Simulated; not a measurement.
# SrTe: single points about a listed cell

Aim: see how energy, forces, stress and gap of SrTe answer to swapped elements, other functionals. Nothing is relaxed unless a step says so.

Computed with an electronic-structure code (DFT PBEsol, scalar-relativistic, plane waves, PAW, unless a step's input says otherwise).

### 1 The structure to begin with

The structure is cubic, space group Pm-3m (No. 221). The conventional cell has a = 4.088 Å, b = 4.088 Å, c = 4.088 Å, α = 90.00°, β = 90.00°, γ = 90.00°. Sr (site symmetry m-3m) has 8 Te at 3.54 Å as nearest neighbours. Around Te (site symmetry m-3m) lie 8 Sr at 3.54 Å.

Coordinates:

```cif
data_structure
_symmetry_space_group_name_H-M 'P 1'
_symmetry_Int_Tables_number 1
_cell_length_a 4.0879
_cell_length_b 4.0879
_cell_length_c 4.0879
_cell_angle_alpha 90.000
_cell_angle_beta 90.000
_cell_angle_gamma 90.000
_cell_volume 68.31
loop_
_atom_site_label
_atom_site_type_symbol
_atom_site_fract_x
_atom_site_fract_y
_atom_site_fract_z
_atom_site_occupancy
Sr1 Sr 0.00000 0.00000 0.00000 1
Te1 Te 0.50000 0.50000 0.50000 1
```

The structure comes from the Materials Project (structure only).

### 2 Functional and cell changed: r2SCAN

The change: strain xx, yy, zz, yz, xz, xy = -2.3, -2.3, -2.3, +0.0, +0.0, +0.0 %.

Input file input.yaml:

```yaml
crystal:
  lattice:
    - [3.9947115152, 0.0, 0.0]
    - [0.0, 3.9947115152, 0.0]
    - [0.0, 0.0, 3.9947115152]
  atoms:
    - { symbol: Sr, position: [0.0, 0.0, 0.0] }
    - { symbol: Te, position: [0.5, 0.5, 0.5] }
basis:
  ecutwfc: 500
kpoints:
  mp_grid: { grid: [10, 10, 10] }
hamiltonian:
  xc: r2scan
scf:
  occupations: { method: gaussian, width: 0.05 }
output:
  forces: true
  stress: true
  eigenvalues: true
  populations: true
```

Log, shortened:

```text
Warning: RAYON_NUM_THREADS=1 ignored (pool sized by the plan → 1); use --threads N
[...]
Pseudopotentials: kind: paw
Pseudopotential: Sr, paw, valence charge 10, recommended cutoff 500 eV (meta_gga), Sr.paw
Pseudopotential: Te, paw, valence charge 16, recommended cutoff 500 eV (meta_gga), Te.paw
Functional definition: r2SCAN
[...]
Crystal: 2 atoms, lattice volume = 63.746 Å³
Basis set: ecut = 500 eV, 1647 PW (Γ), exchange–correlation on 120×120×120 points (64 copies of the dense FFT grid, shifted against one another)
Bands: 17, of which v1, the nominal top of the filled ones, is band 13 counted from 1 (12 counted from 0)
Symmetry: 48 space group operations
Space group: Pm-3m (ITA 221), of the structure as read, at distance tolerance 4.0e-5 Å
k-points: 56 of 1000
[...]
SCF iter   1: F=—  HF=-10553.396615 eV  |F-HF|=—  |Δ(HF+E_count)|=         —  Δρ=3.82e-3  dr2=2.17e-2  dr2_τ=4.75e-3  ethr=1.77e-3  ⟨swp⟩=8.8  Hψ=6225  notcnv=0
[...]
SCF iter   6: F=-10553.454812 eV  HF=-10553.454812 eV  |F-HF|=5.50e-8  |Δ(HF+E_count)|=   2.76e-8  Δρ=1.02e-5  dr2=7.87e-8  dr2_τ=1.25e-9  ethr=3.85e-10  ⟨swp⟩=8.0  Hψ=5182  notcnv=0
[...]
SCF converged after 6 iterations
Free energy (F): -10553.454812 eV
[...]
E sigma→0 (E₀):  -10553.454812 eV
Fermi energy:    9.855777 eV
[...]
--- Forces (eV/Å), atoms counted from 1 ---
  atom   1  Sr    -0.00000000     0.00000000     0.00000000
  atom   2  Te     0.00000000     0.00000000    -0.00000000
[...]
--- Stress (GPa, compression-positive) ---
        2.664543      -0.000000       0.000000
       -0.000000       2.664543       0.000000
        0.000000       0.000000       2.664543
  P = ⅓ Tr σ = 2.6645 GPa (26.645 kbar)
--- Band table (eV; the first three rows and the last of 56) ---
  k-point 0: bands = ["-27.6919", "-27.2994", "-27.2994", "-27.2994", "-27.2947", "-27.2947", "-9.0072", "-9.0072", "-9.0072", "-2.2677", "8.6681", "8.6681", "8.6681", "10.5728", "10.5728", "12.3311", "14.6956"]
[...]
--- Löwdin populations: 2 sites ---
  site symbol       q [e]
     0     Sr      8.4406
     1     Te     17.2789
  spilling = 0.010786 (of n_electrons = 26.000000)
```

It took 10 s on 1 thread of an Arm CPU, shared host; peak memory 0.46 GiB.

Per atom:

| atom | Löwdin electrons |
| --- | --- |
| Sr1 | 8.44 |
| Te2 | 17.28 |

The Löwdin counts miss 0.28 of the 26 electrons, which the atomic orbitals do not span, so they are no charges.

### 3 Functional and cell changed: PBE

What differs from the listed cell: strain xx, yy, zz, yz, xz, xy = +4.0, +4.0, +4.0, +0.0, +0.0, +0.0 %.

Input file input.yaml:

```yaml
crystal:
  lattice:
    - [4.253231323, 0.0, 0.0]
    - [0.0, 4.253231323, 0.0]
    - [0.0, 0.0, 4.253231323]
  atoms:
    - { symbol: Sr, position: [0.0, 0.0, 0.0] }
    - { symbol: Te, position: [0.5, 0.5, 0.5] }
basis:
  ecutwfc: 420
kpoints:
  mp_grid: { grid: [10, 10, 10] }
hamiltonian:
  xc: pbe
scf:
  occupations: { method: gaussian, width: 0.05 }
output:
  forces: true
  stress: true
  eigenvalues: true
```

Log, shortened:

```text
Warning: RAYON_NUM_THREADS=1 ignored (pool sized by the plan → 1); use --threads N
[...]
[... 1 set-up line as earlier in the session ...]
Pseudopotential: Sr, paw, valence charge 10, recommended cutoff 420 eV (normal), Sr.paw
Pseudopotential: Te, paw, valence charge 16, recommended cutoff 420 eV (normal), Te.paw
Functional definition: PBE
[...]
Crystal: 2 atoms, lattice volume = 76.941 Å³
Basis set: ecut = 420 eV, 1503 PW (Γ), exchange–correlation on 60×60×60 points (8 copies of the dense FFT grid, shifted against one another)
Bands: 17, of which v1, the nominal top of the filled ones, is band 13 counted from 1 (12 counted from 0)
[... 1 set-up line as earlier in the session ...]
Space group: Pm-3m (ITA 221), of the structure as read, at distance tolerance 4.3e-5 Å
k-points: 56 of 1000
[...]
SCF iter   1: F=—  HF=-10527.093804 eV  |F-HF|=—  |Δ(HF+E_count)|=         —  Δρ=1.17e-3  dr2=7.65e-4  ethr=1.77e-3  ⟨swp⟩=9.6  Hψ=6276  notcnv=0
[...]
SCF iter   6: F=-10527.096943 eV  HF=-10527.096943 eV  |F-HF|=3.24e-9  |Δ(HF+E_count)|=   3.11e-7  Δρ=3.69e-6  dr2=1.34e-8  ethr=3.77e-10  ⟨swp⟩=5.1  Hψ=5148  notcnv=0
[...]
SCF converged after 6 iterations
Free energy (F): -10527.096943 eV
[...]
E sigma→0 (E₀):  -10527.096943 eV
Fermi energy:    7.586538 eV
[...]
--- Forces (eV/Å), atoms counted from 1 ---
  atom   1  Sr    -0.00000000    -0.00000000     0.00000000
  atom   2  Te     0.00000000     0.00000000     0.00000000
[...]
--- Stress (GPa, compression-positive) ---
       -3.332534       0.000000      -0.000000
        0.000000      -3.332534       0.000000
        0.000000       0.000000      -3.332534
  P = ⅓ Tr σ = -3.3325 GPa (-33.325 kbar)
--- Band table (eV; the first three rows and the last of 56) ---
  k-point 0: bands = ["-28.9143", "-28.4929", "-28.4929", "-28.4929", "-28.4907", "-28.4907", "-10.8317", "-10.8317", "-10.8317", "-3.2893", "6.6331", "6.6331", "6.6331", "8.4365", "8.4946", "8.4946", "11.7190"]
[...]
```

It took 4.8 s on 1 thread of an Arm CPU, shared host; peak memory 0.35 GiB.

### 4 Substitution of an element, cell strained: Te → O, first probe

What differs from the listed cell: O takes all sites of Te, and lengths are scaled by 0.870 as a first guess of the size; strain xx, yy, zz, yz, xz, xy = +0.7, +0.7, +0.7, +0.0, +0.0, +0.0 %.

Input file input.yaml:

```yaml
crystal:
  lattice:
    - [3.5810362919, 0.0, 0.0]
    - [0.0, 3.5810362919, 0.0]
    - [0.0, 0.0, 3.5810362919]
  atoms:
    - { symbol: Sr, position: [0.0, 0.0, 0.0] }
    - { symbol: O, position: [0.5, 0.5, 0.5] }
basis:
  ecutwfc: 420
kpoints:
  mp_grid: { grid: [6, 6, 6] }
hamiltonian:
  xc: pbesol
scf:
  occupations: { method: gaussian, width: 0.1 }
output:
  forces: true
  stress: true
  eigenvalues: true
```

Log, shortened:

```text
Warning: RAYON_NUM_THREADS=1 ignored (pool sized by the plan → 1); use --threads N
[...]
[... 2 set-up lines as earlier in the session ...]
Pseudopotential: O, paw, valence charge 6, recommended cutoff 420 eV (normal), O.paw
Functional definition: PBEsol
[...]
Crystal: 2 atoms, lattice volume = 45.923 Å³
Basis set: ecut = 420 eV, 895 PW (Γ), exchange–correlation on 48×48×48 points (8 copies of the dense FFT grid, shifted against one another)
Bands: 12, of which v1, the nominal top of the filled ones, is band 8 counted from 1 (7 counted from 0)
[... 1 set-up line as earlier in the session ...]
Space group: Pm-3m (ITA 221), of the structure as read, at distance tolerance 3.6e-5 Å
k-points: 20 of 216
[...]
SCF iter   1: F=—  HF=-4054.093802 eV  |F-HF|=—  |Δ(HF+E_count)|=         —  Δρ=1.38e-2  dr2=9.01e-2  ethr=1.77e-3  ⟨swp⟩=7.8  Hψ=1806  notcnv=0
[...]
SCF iter   6: F=-4054.077427 eV  HF=-4054.077427 eV  |F-HF|=4.97e-9  |Δ(HF+E_count)|=   7.68e-8  Δρ=4.56e-6  dr2=7.15e-9  ethr=6.25e-10  ⟨swp⟩=6.6  Hψ=1261  notcnv=0
[...]
SCF converged after 6 iterations
Free energy (F): -4054.077427 eV
[...]
E sigma→0 (E₀):  -4054.077427 eV
Fermi energy:    6.300012 eV
[...]
--- Forces (eV/Å), atoms counted from 1 ---
  atom   1  Sr    -0.00000000    -0.00000000     0.00000000
  atom   2  O      0.00000000    -0.00000000    -0.00000000
[...]
--- Stress (GPa, compression-positive) ---
      -16.455717       0.000000       0.000000
        0.000000     -16.455717       0.000000
        0.000000       0.000000     -16.455717
  P = ⅓ Tr σ = -16.4557 GPa (-164.557 kbar)
--- Band table (eV; the first three rows and the last of 20) ---
  k-point 0: bands = ["-29.2493", "-10.9645", "-10.9645", "-10.9645", "-9.2438", "5.5015", "5.5015", "5.5015", "6.9271", "8.2463", "8.2463", "13.2756"]
[...]
```

Run time: 0.9 s. Hardware: 1 thread of an Arm CPU, shared host; peak memory 0.26 GiB.

### 5 Substitution of an element, cell strained: Te → O

input.yaml, as its differences from that of step 4:

```diff
@@ -11,3 +11,3 @@
 kpoints:
-  mp_grid: { grid: [6, 6, 6] }
+  mp_grid: { grid: [8, 8, 8] }
 hamiltonian:
@@ -15,3 +15,3 @@
 scf:
-  occupations: { method: gaussian, width: 0.1 }
+  occupations: { method: gaussian, width: 0.02 }
 output:
```

Log, shortened:

```text
Warning: RAYON_NUM_THREADS=1 ignored (pool sized by the plan → 1); use --threads N
[...]
[... 4 set-up lines as earlier in the session ...]
[...]
Crystal: 2 atoms, lattice volume = 45.923 Å³
Basis set: ecut = 420 eV, 895 PW (Γ), exchange–correlation on 48×48×48 points (8 copies of the dense FFT grid, shifted against one another)
Bands: 12, of which v1, the nominal top of the filled ones, is band 8 counted from 1 (7 counted from 0)
[... 2 set-up lines as earlier in the session ...]
k-points: 35 of 512
[...]
SCF iter   1: F=—  HF=-4054.094719 eV  |F-HF|=—  |Δ(HF+E_count)|=         —  Δρ=1.37e-2  dr2=8.90e-2  ethr=1.77e-3  ⟨swp⟩=8.4  Hψ=3325  notcnv=0
[...]
SCF iter   7: F=-4054.077995 eV  HF=-4054.077995 eV  |F-HF|=6.05e-11  |Δ(HF+E_count)|=   3.26e-8  Δρ=6.52e-7  dr2=1.22e-10  ethr=6.25e-10  ⟨swp⟩=5.4  Hψ=1701  notcnv=0
[...]
SCF converged after 7 iterations
Free energy (F): -4054.077995 eV
[...]
E sigma→0 (E₀):  -4054.077995 eV
Fermi energy:    6.294752 eV
[...]
--- Forces (eV/Å), atoms counted from 1 ---
  atom   1  Sr    -0.00000000    -0.00000000     0.00000000
  atom   2  O      0.00000000     0.00000000     0.00000000
[...]
--- Stress (GPa, compression-positive) ---
      -16.450971      -0.000000       0.000000
       -0.000000     -16.450971       0.000000
        0.000000       0.000000     -16.450971
  P = ⅓ Tr σ = -16.4510 GPa (-164.510 kbar)
--- Band table (eV; the first three rows and the last of 35) ---
  k-point 0: bands = ["-29.2486", "-10.9639", "-10.9639", "-10.9639", "-9.2458", "5.4997", "5.4997", "5.4997", "6.9267", "8.2464", "8.2464", "13.2761"]
[...]
```

Run time: 1.3 s. Hardware: 1 thread of an Arm CPU, shared host; peak memory 0.27 GiB.

### 6 Results

```
step                                               case  energy (meV/atom)  pressure (GPa)  largest force (eV/Å)  gap on the mesh (eV)
   2                functional and cell changed: r2SCAN                n/a             2.7                  0.00                  0.81
   3                   functional and cell changed: PBE                n/a            -3.3                  0.00                  0.65
   5  substitution of an element, cell strained: Te → O                n/a           -16.5                  0.00                  1.26
```

Other atoms or functionals have another zero of energy (n/a). 

**Reading.** These runs have no spin-orbit coupling; with Te it would split and shift bands.

These are semilocal Kohn-Sham gaps, which aren't the measured quantity. Such gaps usually fall short of the measured ones; spin-orbit coupling, left out here, narrows gaps with Te, so the two errors partly cancel.
